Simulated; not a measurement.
# C₂H₆Sn: single points with varied inputs, part 2 of 2

Gaussian basis; the settings change from run to run. Earlier steps stand in the parts before.

### Step 7. MP2/def2-mTZVPP

Options: correlated electrons set to all, high accuracy, the search for lower states set to off.

in.yaml reads:

```yaml
crystal:
  periodic: [false, false, false]
  atoms:
    - {symbol: C, position_ang: [-0.789855, 1.030047, -0.899396]}
    - {symbol: Sn, position_ang: [1.299684, 0.397864, -0.722148]}
    - {symbol: C, position_ang: [0.844711, -1.029786, 0.875370]}
    - {symbol: H, position_ang: [-1.412280, 0.160869, -1.136021]}
    - {symbol: H, position_ang: [-0.940701, 1.793237, -1.663294]}
    - {symbol: H, position_ang: [-1.133554, 1.418340, 0.064985]}
    - {symbol: H, position_ang: [0.100595, -1.749207, 0.518334]}
    - {symbol: H, position_ang: [1.723642, -1.571712, 1.225447]}
    - {symbol: H, position_ang: [0.396157, -0.495853, 1.719626]}
basis:
  gaussian: {orbitals: def2-mTZVPP}
hamiltonian: {xc: {name: HF}}
correlation: {method: mp2, electrons: all}
accuracy: high
scf: {lower_state_search: off}
output: {forces: true}
```

Command:

```
$ dft run in.yaml --threads 4 --pin off --events-out ev --progress --plain --max-ram 10444MiB
```

Output, cut to the lines that bear on the results:

```text
Functional definition: HF
  name "HF"
  cite "Fock, Z. Phys. 61, 126 (1930) doi:10.1007/BF01340294"
  parent pbe
[...]
2408 factors; integrals over basis functions are off by at most 1.9e-8 eV
[...]
mean field -7961.44522936 eV, -292.5777157177 hartree, gradient 7.7e-9 eV, S^2 0.000000; 0 other end points of the search recorded, 0 dependent functions left out; unrestricted orbitals would lower it
reference -7961.44522936 eV, -292.5777157177 hartree; 20, 20 occupied and 84, 84 virtual orbitals, 2408 factors
second order -14.03723091 eV of doubles, -0.00000000 eV of singles
[...]
Total energy: -7975.48246027 eV, -293.0935744389 hartree
Atom 0 at    -0.789855     1.030047    -0.899396 Å, force    -0.112996     0.005872     0.020312 eV/Å
Atom 1 at     1.299684     0.397864    -0.722148 Å, force     0.016500     0.004890    -0.009532 eV/Å
Atom 2 at     0.844711    -1.029786     0.875370 Å, force    -0.060499    -0.059099     0.077827 eV/Å
Atom 3 at    -1.412280     0.160869    -1.136021 Å, force     0.067906     0.119787     0.023852 eV/Å
Atom 4 at    -0.940701     1.793237    -1.663294 Å, force     0.012633    -0.097095     0.098709 eV/Å
Atom 5 at    -1.133554     1.418340     0.064985 Å, force     0.032346    -0.041484    -0.129384 eV/Å
Atom 6 at     0.100595    -1.749207     0.518334 Å, force     0.099082     0.080974     0.056142 eV/Å
Atom 7 at     1.723642    -1.571712     1.225447 Å, force    -0.115862     0.065447    -0.040418 eV/Å
Atom 8 at     0.396157    -0.495853     1.719626 Å, force     0.060890    -0.079293    -0.097509 eV/Å
Dipole moment:    -0.050363    -0.015705     0.028158 e Å
Checks for a lower state left out: starts, cluster_reference, orbital_swaps, neighbouring_geometries, increment
```

Run time: 3.5 s. Hardware: 4 threads of Arm Neoverse V2, shared host; peak memory 0.52 GiB.

Largest force 0.140 eV/Å, dipole 0.29 D.

### Step 8. PBE0-DH/ANO-RCC-VTZP

Options: charge -1, multiplicity 2.

Changes to in.yaml since step 7:

```diff
@@ -13,7 +13,6 @@
 basis:
-  gaussian: {orbitals: def2-mTZVPP}
-hamiltonian: {xc: {name: HF}}
-correlation: {method: mp2, electrons: all}
-accuracy: high
-scf: {lower_state_search: off}
+  gaussian: {orbitals: ANO-RCC-VTZP}
+total_charge: -1
+magnetization: {spin_polarized: true, initial_magnetization: 1}
+hamiltonian: {xc: {name: PBE0-DH}}
 output: {forces: true}
```

The command is unchanged.

Output, cut to the lines that bear on the results:

```text
Functional definition: PBE0-DH
  name "PBE0-DH"
  cite "Brémond & Adamo, J. Chem. Phys. 135, 024106 (2011) doi:10.1063/1.3604569"
  cite "Perdew, Burke & Ernzerhof, Phys. Rev. Lett. 77, 3865 (1996) doi:10.1103/PhysRevLett.77.3865"
[...]
1362 factors; integrals over basis functions are off by at most 1.1e-3 eV
[...]
mean field -170224.77941416 eV, -6255.6452609706 hartree, gradient 7.1e-6 eV, S^2 0.757282; 0 other end points of the search recorded, 0 dependent functions left out
20 core orbitals not correlated: weight in the atoms' cores, before any rotation towards them, 1.000 or more for the frozen orbitals, at most 0.000 for the correlated occupied ones
reference -170224.77944980 eV, -6255.6452622804 hartree; 15, 14 occupied and 177, 178 virtual orbitals, 1362 factors
second order -29.29682350 eV of doubles, -0.00000000 eV of singles
[...]
Total energy: -170228.44155273 eV, -6255.7798420811 hartree
Relativity: scalar
Atom 0 at    -0.789855     1.030047    -0.899396 Å, force    -0.594372    -0.036086     0.178564 eV/Å
Atom 1 at     1.299684     0.397864    -0.722148 Å, force     0.816448     0.252940    -0.458432 eV/Å
Atom 2 at     0.844711    -1.029786     0.875370 Å, force    -0.404263    -0.267342     0.389310 eV/Å
Atom 3 at    -1.412280     0.160869    -1.136021 Å, force     0.007769     0.105383    -0.058064 eV/Å
Atom 4 at    -0.940701     1.793237    -1.663294 Å, force     0.008880    -0.029299     0.028343 eV/Å
Atom 5 at    -1.133554     1.418340     0.064985 Å, force    -0.004520     0.052230    -0.108889 eV/Å
Atom 6 at     0.100595    -1.749207     0.518334 Å, force     0.107603    -0.022611     0.047854 eV/Å
Atom 7 at     1.723642    -1.571712     1.225447 Å, force    -0.032000     0.021179    -0.016558 eV/Å
Atom 8 at     0.396157    -0.495853     1.719626 Å, force     0.094456    -0.076394    -0.002129 eV/Å
Dipole moment:    -0.195846    -0.060909     0.109685 e Å
```

Wall time 28 s (4 threads of Arm Neoverse V2, shared host); peak memory 1.2 GiB.

Largest force 0.970 eV/Å, ⟨S²⟩ 0.757.

### Step 9. CAM-B3LYP/def2-mTZVPP

Set apart from the defaults: multiplicity 3, atoms shaken by 0.03 Å, the search for lower states set to off.

in.yaml reads:

```yaml
crystal:
  periodic: [false, false, false]
  atoms:
    - {symbol: C, position_ang: [-0.772222, 1.026143, -0.915061]}
    - {symbol: Sn, position_ang: [1.309062, 0.408781, -0.769276]}
    - {symbol: C, position_ang: [0.879242, -1.083748, 0.864826]}
    - {symbol: H, position_ang: [-1.398232, 0.188881, -1.110207]}
    - {symbol: H, position_ang: [-0.948079, 1.854147, -1.704479]}
    - {symbol: H, position_ang: [-1.180302, 1.432858, 0.074653]}
    - {symbol: H, position_ang: [0.125315, -1.758448, 0.505036]}
    - {symbol: H, position_ang: [1.684463, -1.544589, 1.221180]}
    - {symbol: H, position_ang: [0.391545, -0.471078, 1.745703]}
basis:
  gaussian: {orbitals: def2-mTZVPP}
magnetization: {spin_polarized: true, initial_magnetization: 2}
hamiltonian: {xc: {name: CAM-B3LYP}}
scf: {lower_state_search: off}
output: {forces: true}
```

The command is unchanged.

Output, cut to the lines that bear on the results:

```text
Functional definition: CAM-B3LYP
  name "CAM-B3LYP"
  cite "Yanai, Tew & Handy, Chem. Phys. Lett. 393, 51 (2004) doi:10.1016/j.cplett.2004.06.011"
  cite "Iikura, Tsuneda, Yanai & Hirao, J. Chem. Phys. 115, 3540 (2001) doi:10.1063/1.1383587"
  cite "Becke, Phys. Rev. A 38, 3098 (1988) doi:10.1103/PhysRevA.38.3098"
  cite "Lee, Yang & Parr, Phys. Rev. B 37, 785 (1988) doi:10.1103/PhysRevB.37.785"
  cite "Vosko, Wilk & Nusair, Can. J. Phys. 58, 1200 (1980) doi:10.1139/p80-159"
[...]
  # Exact exchange under (alpha + beta erf(omega r))/r, Becke's under what is left of 1/r.
[...]
1073 factors; integrals over basis functions are off by at most 1.0e-3 eV
294 factors; integrals over basis functions are off by at most 1.2e-5 eV
[...]
mean field -7999.63089798 eV, -293.9810131562 hartree, gradient 6.7e-6 eV, S^2 2.005078; 0 other end points of the search recorded, 0 dependent functions left out
[...]
Atom 0 at    -0.772222     1.026143    -0.915061 Å, force    -0.905458     3.193131    -0.010649 eV/Å
Atom 1 at     1.309062     0.408781    -0.769276 Å, force    -0.679003    -0.601605     0.817328 eV/Å
Atom 2 at     0.879242    -1.083748     0.864826 Å, force    -3.502574     3.545657     0.562517 eV/Å
Atom 3 at    -1.398232     0.188881    -1.110207 Å, force    -0.298073    -0.891739    -0.599436 eV/Å
Atom 4 at    -0.948079     1.854147    -1.704479 Å, force     0.191259    -1.476362     1.237297 eV/Å
Atom 5 at    -1.180302     1.432858     0.074653 Å, force     1.005251    -0.349567    -1.164817 eV/Å
Atom 6 at     0.125315    -1.758448     0.505036 Å, force    -0.179219    -0.371412    -0.413696 eV/Å
Atom 7 at     1.684463    -1.544589     1.221180 Å, force     3.353716    -2.086799     1.379825 eV/Å
Atom 8 at     0.391545    -0.471078     1.745703 Å, force     1.014100    -0.961304    -1.808369 eV/Å
Dipole moment:    -0.038522    -0.024350     0.036699 e Å
Checks for a lower state left out: stability, starts, cluster_reference, orbital_swaps, neighbouring_geometries, increment
```

Run time: 1.6 s. Hardware: 4 threads of Arm Neoverse V2, shared host.

Largest force 5.016 eV/Å, dipole 0.28 D, ⟨S²⟩ 2.005.

### Step 10. RPBE/def2-TZVPD

Options: D4 dispersion, high accuracy.

in.yaml reads:

```yaml
crystal:
  periodic: [false, false, false]
  atoms:
    - {symbol: C, position_ang: [-0.789855, 1.030047, -0.899396]}
    - {symbol: Sn, position_ang: [1.299684, 0.397864, -0.722148]}
    - {symbol: C, position_ang: [0.844711, -1.029786, 0.875370]}
    - {symbol: H, position_ang: [-1.412280, 0.160869, -1.136021]}
    - {symbol: H, position_ang: [-0.940701, 1.793237, -1.663294]}
    - {symbol: H, position_ang: [-1.133554, 1.418340, 0.064985]}
    - {symbol: H, position_ang: [0.100595, -1.749207, 0.518334]}
    - {symbol: H, position_ang: [1.723642, -1.571712, 1.225447]}
    - {symbol: H, position_ang: [0.396157, -0.495853, 1.719626]}
basis:
  gaussian: {orbitals: def2-TZVPD}
hamiltonian: {xc: {name: RPBE}, dispersion: d4}
accuracy: high
```

The command is unchanged.

Output:

```text
Functional definition: RPBE
  name "RPBE"
  cite "Hammer, Hansen & Nørskov, Phys. Rev. B 59, 7413 (1999) doi:10.1103/PhysRevB.59.7413"
  cite "Perdew, Burke & Ernzerhof, Phys. Rev. Lett. 77, 3865 (1996) doi:10.1103/PhysRevLett.77.3865"
  parameter kappa = 0.804
  parameter beta = 0.06672455060314922
  exchange = rpbe_x(kappa = kappa, mu = beta*pi^2/3)
  correlation = pbe_c(beta = beta)
3285 factors; integrals over basis functions are off by at most 2.9e-9 eV
mean field evaluation 1: about -7985.9068 eV, gradient 9.1e1 eV
mean field evaluation 2: about -7915.9676 eV, gradient 1.5e2 eV
mean field evaluation 4: about -8005.4704 eV, gradient 1.1e1 eV
mean field evaluation 8: about -8005.6975 eV, gradient 5.5e-1 eV
mean field evaluation 16: about -8005.6981 eV, gradient 1.7e-4 eV
mean field -8005.69806965 eV, -294.2039776025 hartree, gradient 3.2e-8 eV, S^2 0.000000; 0 other end points of the search recorded, 0 dependent functions left out
reference -8005.69807457 eV, -294.2039777835 hartree; 20, 20 occupied and 164, 164 virtual orbitals, 3285 factors
Total energy: -8006.28741735 eV, -294.2256357311 hartree
```

Run time: 5 s. Hardware: 4 threads of Arm Neoverse V2, shared host; peak memory 0.83 GiB.

### Step 11. The runs in one table

```
                level  charge  multiplicity               geometry  functions  energy (eV)   time
   wPBEh/x2c-TZVPPall       0             1                relaxed        206  -170234.677  3.2 s
          RPBE/STO-3G       0             1                relaxed         43  -164464.413  0.5 s
    B97M-V/def2-mTZVP       0             1   shaken, point charge         92    -8003.701  1.3 s
          RPBE/STO-3G       0             1  relaxed, point charge         43  -164462.644  0.5 s
 wB97M-V/x2c-TZVPPall       0             1                relaxed        206  -170235.482   38 s
      MP2/def2-mTZVPP       0             1                relaxed        104    -7975.482  3.5 s
 PBE0-DH/ANO-RCC-VTZP      -1             2                relaxed        212  -170228.442   28 s
CAM-B3LYP/def2-mTZVPP       0             3                 shaken        104    -7999.631  1.6 s
      RPBE/def2-TZVPD       0             1                relaxed        184    -8006.287    5 s
```

### Step 12. Results

The summary covers parts 1 to 2.

| quantity | value |
| --- | --- |
| runs | 9 |
| quickest | RPBE/STO-3G, 0.5 s |
| slowest | wB97M-V/x2c-TZVPPall, 38 s |
| spread of total energies, same state and geometry | 162260.0 eV |
| dipole, same state and geometry | 0.09 to 0.29 D |

What this shows: wB97M-V/x2c-TZVPPall took 75 times as long as RPBE/STO-3G. The jobs differ in tasks and options as well as level. The totals spread over 162260 eV; they can't be compared across methods or bases. At the PBE0-D4/def2-TZVP geometry and in the same state, runs without warnings or point charges leave forces up to 1.57 eV/Å (RPBE/STO-3G).
